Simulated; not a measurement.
# P: single points about a listed cell, part 2 of 2

Aim: see how energy, forces, stress and gap of P answer to further strains and shifts, swapped elements, distortions that keep the symmetry, other functionals. Nothing is relaxed unless a step says so.

DFT PBE, scalar-relativistic, plane waves, PAW. Earlier steps stand in the parts before.

## (6) Substitution of an element, cell strained: P → N, first probe

Against the listed cell: N takes all sites of P, and lengths are scaled by 0.798 as a first guess of the size; strain xx, yy, zz, yz, xz, xy = +5.0, +1.9, -2.5, +0.0, +0.0, +0.0 %; atoms moved by 0.15 Å root mean square, at most 0.15 Å.

The input, input.yaml:

```yaml
crystal:
  lattice:
    - [1.3870047054, -4.2717279533, 0.0]
    - [1.3870047054, 4.2717279533, 0.0]
    - [0.0, 0.0, 3.4075438037]
  atoms:
    - { symbol: "N", position: [0.0941897357, 0.9058102643, 0.9430059752] }
    - { symbol: "N", position: [0.5941897357, 0.4058102643, 0.5569940248] }
    - { symbol: "N", position: [0.9058102643, 0.0941897357, 0.0569940248] }
    - { symbol: "N", position: [0.4058102643, 0.5941897357, 0.4430059752] }
basis:
  ecutwfc: 420
kpoints:
  mp_grid: { grid: [6, 6, 6] }
hamiltonian:
  xc: pbe
scf:
  occupations: { method: gaussian, width: 0.1 }
output:
  forces: true
  stress: true
  eigenvalues: true
```

Started as:

```console
$ dft run input.yaml --threads 1 --pin off --max-ram 1331MiB --backend cpu --events-out ev --progress --plain --runs-dir out
```

The log of the run, shortened:

```text
Warning: RAYON_NUM_THREADS=1 ignored (pool sized by the plan → 1); use --threads N
[...]
Pseudopotentials: kind: paw
Pseudopotential: N, paw, valence charge 5, recommended cutoff 420 eV (normal), N.paw
Functional definition: PBE
[...]
Crystal: 4 atoms, lattice volume = 40.379 Å³
Basis set: ecut = 420 eV, 809 PW (Γ), exchange–correlation on 64×64×48 points (8 copies of the dense FFT grid, shifted against one another)
Bands: 14, of which v1, the nominal top of the filled ones, is band 10 counted from 1 (9 counted from 0)
Symmetry: 8 space group operations
Space group: Cmce (ITA 64), of the structure as read, at distance tolerance 3.4e-5 Å
k-points: 52 of 216
[...]
SCF iter   1: F=—  HF=-1525.224065 eV  |F-HF|=—  |Δ(HF+E_count)|=         —  Δρ=6.57e-3  dr2=9.08e-3  ethr=1.77e-3  ⟨swp⟩=4.1  Hψ=3353  notcnv=0
[...]
SCF iter   6: F=-1525.224005 eV  HF=-1525.224005 eV  |F-HF|=7.65e-10  |Δ(HF+E_count)|=   1.14e-7  Δρ=2.57e-6  dr2=1.39e-9  ethr=3.40e-10  ⟨swp⟩=2.1  Hψ=2686  notcnv=0
[...]
SCF converged after 6 iterations
Free energy (F): -1525.224005 eV
[...]
E sigma→0 (E₀):  -1525.224005 eV
Fermi energy:    4.323835 eV
[...]
--- Forces (eV/Å), atoms counted from 1 ---
  atom   1  N      0.00000000     3.33958314    -3.11545717
  atom   2  N      0.00000000     3.33958314     3.11545717
  atom   3  N      0.00000000    -3.33958314     3.11545717
  atom   4  N      0.00000000    -3.33958314    -3.11545717
[...]
--- Stress (GPa, compression-positive) ---
      -33.628462       0.000000       0.000000
        0.000000     -37.939248       0.000000
        0.000000       0.000000     -35.801190
  P = ⅓ Tr σ = -35.7896 GPa (-357.896 kbar)
--- Band table (eV; the first three rows and the last of 52) ---
  k-point 0: bands = ["-15.2659", "-9.8584", "-9.0840", "-2.8663", "-2.3821", "-0.9217", "0.1904", "2.2887", "2.7780", "2.7888", "6.0475", "6.0993", "7.5574", "8.3688"]
[...]
```

Wall time 3.9 s (1 thread of an x86-64 CPU, shared host); peak memory 0.33 GiB.

## (7) Substitution of an element, cell strained: P → N

input.yaml, as its differences from that of step 6:

```diff
@@ -13,3 +13,3 @@
 kpoints:
-  mp_grid: { grid: [6, 6, 6] }
+  mp_grid: { grid: [10, 10, 8] }
 hamiltonian:
@@ -17,3 +17,3 @@
 scf:
-  occupations: { method: gaussian, width: 0.1 }
+  occupations: { method: gaussian, width: 0.02 }
 output:
```

Started as:

```console
$ dft run input.yaml --threads 1 --pin off --max-ram 1331MiB --backend cpu --events-out ev --progress --plain --runs-dir out
```

The log of the run, shortened:

```text
Warning: RAYON_NUM_THREADS=1 ignored (pool sized by the plan → 1); use --threads N
[...]
Pseudopotentials: kind: paw
Pseudopotential: N, paw, valence charge 5, recommended cutoff 420 eV (normal), N.paw
Functional definition: PBE
[...]
Crystal: 4 atoms, lattice volume = 40.379 Å³
Basis set: ecut = 420 eV, 809 PW (Γ), exchange–correlation on 64×64×48 points (8 copies of the dense FFT grid, shifted against one another)
Bands: 14, of which v1, the nominal top of the filled ones, is band 10 counted from 1 (9 counted from 0)
Symmetry: 8 space group operations
Space group: Cmce (ITA 64), of the structure as read, at distance tolerance 3.4e-5 Å
k-points: 155 of 800
[...]
SCF iter   1: F=—  HF=-1525.228604 eV  |F-HF|=—  |Δ(HF+E_count)|=         —  Δρ=6.48e-3  dr2=8.81e-3  ethr=1.77e-3  ⟨swp⟩=4.9  Hψ=10163  notcnv=0
[...]
SCF iter   6: F=-1525.228550 eV  HF=-1525.228550 eV  |F-HF|=5.86e-10  |Δ(HF+E_count)|=   1.10e-7  Δρ=2.45e-6  dr2=1.32e-9  ethr=3.25e-10  ⟨swp⟩=1.9  Hψ=7225  notcnv=0
[...]
SCF converged after 6 iterations
Free energy (F): -1525.228550 eV
[...]
E sigma→0 (E₀):  -1525.228550 eV
Fermi energy:    4.296073 eV
[...]
--- Forces (eV/Å), atoms counted from 1 ---
  atom   1  N      0.00000000     3.34398083    -3.10277690
  atom   2  N      0.00000000     3.34398083     3.10277690
  atom   3  N      0.00000000    -3.34398083     3.10277690
  atom   4  N      0.00000000    -3.34398083    -3.10277690
[...]
--- Stress (GPa, compression-positive) ---
      -33.673806       0.000000       0.000000
        0.000000     -37.969745       0.000000
        0.000000       0.000000     -35.717043
  P = ⅓ Tr σ = -35.7869 GPa (-357.869 kbar)
--- Band table (eV; the first three rows and the last of 155) ---
  k-point 0: bands = ["-15.2659", "-9.8582", "-9.0846", "-2.8676", "-2.3825", "-0.9224", "0.1897", "2.2884", "2.7770", "2.7879", "6.0461", "6.1000", "7.5582", "8.3684"]
[...]
```

It took 9.3 s on 1 thread of an x86-64 CPU, shared host; peak memory 0.37 GiB.

## (8) A change within a subgroup

Against the listed cell: strain xx, yy, zz, yz, xz, xy = +2.9, +1.3, +2.7, +0.0, -0.4, +0.0 %; atoms moved by 0.10 Å root mean square, at most 0.10 Å.

The input, input.yaml:

```yaml
crystal:
  lattice:
    - [1.7027633, -5.317725, -0.00620625]
    - [1.7027633, 5.317725, -0.00620625]
    - [-0.016425, 0.0, 4.4979534]
  atoms:
    - { symbol: P, position: [0.1119763604, 0.9247328392, 0.922900913] }
    - { symbol: P, position: [0.5752671608, 0.3880236396, 0.577099087] }
    - { symbol: P, position: [0.9003802462, 0.0876237674, 0.111043171] }
    - { symbol: P, position: [0.4123762326, 0.5996197538, 0.388956829] }
basis:
  ecutwfc: 420
kpoints:
  mp_grid: { grid: [12, 12, 8] }
hamiltonian:
  xc: pbe
scf:
  occupations: { method: gaussian, width: 0.05 }
output:
  forces: true
  stress: true
  eigenvalues: true
```

Started as:

```console
$ dft run input.yaml --threads 1 --pin off --max-ram 1331MiB --backend cpu --events-out ev --progress --plain --runs-dir out
```

The log of the run, shortened:

```text
Warning: RAYON_NUM_THREADS=1 ignored (pool sized by the plan → 1); use --threads N
[...]
Pseudopotentials: kind: paw
Pseudopotential: P, paw, valence charge 5, recommended cutoff 420 eV (normal), P.paw
Functional definition: PBE
[...]
Crystal: 4 atoms, lattice volume = 81.455 Å³
Basis set: ecut = 420 eV, 1599 PW (Γ), exchange–correlation on 80×80×64 points (8 copies of the dense FFT grid, shifted against one another)
Bands: 14, of which v1, the nominal top of the filled ones, is band 10 counted from 1 (9 counted from 0)
Symmetry: 2 space group operations
Space group: C2 (ITA 5), of the structure as read, at distance tolerance 4.3e-5 Å
k-points: 320 of 1152 (time reversal used)
[...]
SCF iter   1: F=—  HF=-3022.163775 eV  |F-HF|=—  |Δ(HF+E_count)|=         —  Δρ=2.62e-3  dr2=6.45e-3  ethr=1.77e-3  ⟨swp⟩=8.2  Hψ=35221  notcnv=0
[...]
SCF iter   6: F=-3022.162464 eV  HF=-3022.162464 eV  |F-HF|=6.95e-9  |Δ(HF+E_count)|=   1.98e-7  Δρ=7.07e-6  dr2=5.38e-8  ethr=5.00e-10  ⟨swp⟩=8.4  Hψ=26812  notcnv=0
[...]
SCF converged after 6 iterations
Free energy (F): -3022.162464 eV
[...]
E sigma→0 (E₀):  -3022.162288 eV
Entropy (-TS):   -0.000352 eV (-0.088 meV/atom)
Fermi energy:    6.783299 eV
[...]
--- Forces (eV/Å), atoms counted from 1 ---
  atom   1  P     -0.80788002    -0.94085669    -1.03837810
  atom   2  P      0.80788002    -0.94085669     1.03837810
  atom   3  P      0.51267006     0.94084909    -2.36054260
  atom   4  P     -0.51267006     0.94084909     2.36054260
[...]
--- Stress (GPa, compression-positive) ---
        0.742742       0.000000      -2.733929
        0.000000       8.228883       0.000000
       -2.733929       0.000000       4.951641
  P = ⅓ Tr σ = 4.6411 GPa (46.411 kbar)
--- Band table (eV; the first three rows and the last of 320) ---
  k-point 0: bands = ["-9.2486", "-5.9427", "-3.2491", "0.0433", "1.6884", "2.0631", "2.3010", "4.0043", "4.6284", "5.6805", "6.9388", "7.9675", "8.2593", "9.3784"]
[...]
```

It took 71 s on 1 thread of an x86-64 CPU, shared host; peak memory 0.68 GiB.

Sizes of the forces (eV/Å): P1 1.62, P2 1.62, P3 2.59, P4 2.59.

## (9) A distortion that keeps the symmetry

What differs from the listed cell: strain xx, yy, zz, yz, xz, xy = +1.3, +4.7, -6.0, +0.0, +0.0, +0.0 %; atoms moved by 0.06 Å root mean square, at most 0.06 Å.

The input, input.yaml:

```yaml
crystal:
  lattice:
    - [1.676184, -5.4975375, 0.0]
    - [1.676184, 5.4975375, 0.0]
    - [0.0, 0.0, 4.1170686]
  atoms:
    - { symbol: P, position: [0.1036858329, 0.8963141671, 0.9086346866] }
    - { symbol: P, position: [0.6036858329, 0.3963141671, 0.5913653134] }
    - { symbol: P, position: [0.8963141671, 0.1036858329, 0.0913653134] }
    - { symbol: P, position: [0.3963141671, 0.6036858329, 0.4086346866] }
basis:
  ecutwfc: 420
kpoints:
  mp_grid: { grid: [12, 12, 8] }
hamiltonian:
  xc: pbe
scf:
  occupations: { method: gaussian, width: 0.05 }
output:
  forces: true
  stress: true
  eigenvalues: true
```

Started as:

```console
$ dft run input.yaml --threads 1 --pin off --max-ram 1331MiB --backend cpu --events-out ev --progress --plain --runs-dir out
```

The log of the run, shortened:

```text
Warning: RAYON_NUM_THREADS=1 ignored (pool sized by the plan → 1); use --threads N
[...]
Pseudopotentials: kind: paw
Pseudopotential: P, paw, valence charge 5, recommended cutoff 420 eV (normal), P.paw
Functional definition: PBE
[...]
Crystal: 4 atoms, lattice volume = 75.877 Å³
Basis set: ecut = 420 eV, 1495 PW (Γ), exchange–correlation on 80×80×60 points (8 copies of the dense FFT grid, shifted against one another)
Bands: 14, of which v1, the nominal top of the filled ones, is band 10 counted from 1 (9 counted from 0)
Symmetry: 8 space group operations
Space group: Cmce (ITA 64), of the structure as read, at distance tolerance 4.2e-5 Å
k-points: 215 of 1152
[...]
SCF iter   1: F=—  HF=-3022.184116 eV  |F-HF|=—  |Δ(HF+E_count)|=         —  Δρ=3.48e-3  dr2=8.69e-3  ethr=1.77e-3  ⟨swp⟩=7.9  Hψ=23056  notcnv=0
[...]
SCF iter   6: F=-3022.181765 eV  HF=-3022.181765 eV  |F-HF|=6.33e-8  |Δ(HF+E_count)|=   1.83e-7  Δρ=5.75e-6  dr2=9.68e-8  ethr=5.00e-10  ⟨swp⟩=8.4  Hψ=17886  notcnv=0
[...]
SCF converged after 6 iterations
Free energy (F): -3022.181765 eV
[...]
E sigma→0 (E₀):  -3022.181511 eV
Entropy (-TS):   -0.000507 eV (-0.127 meV/atom)
Fermi energy:    7.560074 eV
[...]
--- Forces (eV/Å), atoms counted from 1 ---
  atom   1  P      0.00000000     0.65761188     2.17227547
  atom   2  P      0.00000000     0.65761188    -2.17227547
  atom   3  P      0.00000000    -0.65761188    -2.17227547
  atom   4  P      0.00000000    -0.65761188     2.17227547
[...]
--- Stress (GPa, compression-positive) ---
        6.770090       0.000000       0.000000
        0.000000      -5.644191       0.000000
        0.000000       0.000000      12.593213
  P = ⅓ Tr σ = 4.5730 GPa (45.730 kbar)
--- Band table (eV; the first three rows and the last of 215) ---
  k-point 0: bands = ["-8.3230", "-5.9856", "-0.5292", "0.5656", "2.8157", "3.3023", "3.3357", "3.8694", "4.8929", "6.9325", "7.6323", "8.2154", "8.7470", "11.7079"]
[...]
```

Run time: 26 s. Hardware: 1 thread of an x86-64 CPU, shared host; peak memory 0.5 GiB.

## (10) All points side by side

What follows sums up all 2 parts.

```
step                                              case  energy (meV/atom)  pressure (GPa)  largest force (eV/Å)  gap on the mesh (eV)
   2               functional and cell changed: r2SCAN                n/a             3.3                  0.61                  0.20
   3   another functional, on a distorted cell: PBEsol                n/a            14.4                  2.03                  0.00
   5        one element swapped, cell strained: P → Bi                n/a            16.0                  3.97                  0.00
   7  substitution of an element, cell strained: P → N                n/a           -35.8                  4.56                  1.23
   8                        a change within a subgroup               +0.0             4.6                  2.59                  0.00
   9              a distortion that keeps the symmetry               -4.8             4.6                  2.27                  0.00
```

Energies are counted from step 8, with the smearing taken to zero. Other atoms or functionals have another zero of energy (n/a). A gap of 0.00 means none on the mesh at this level.

Among the distorted cells of the listed formula and level the largest force, 2.59 eV/Å, comes in step 8, shared by 2 atoms. The distorted cells of the listed formula and level show no gap on the mesh. Spin-orbit coupling is left out, which matters for the bands of Bi.

The gaps are Kohn-Sham values of a semilocal functional, not quasiparticle or optical gaps. 
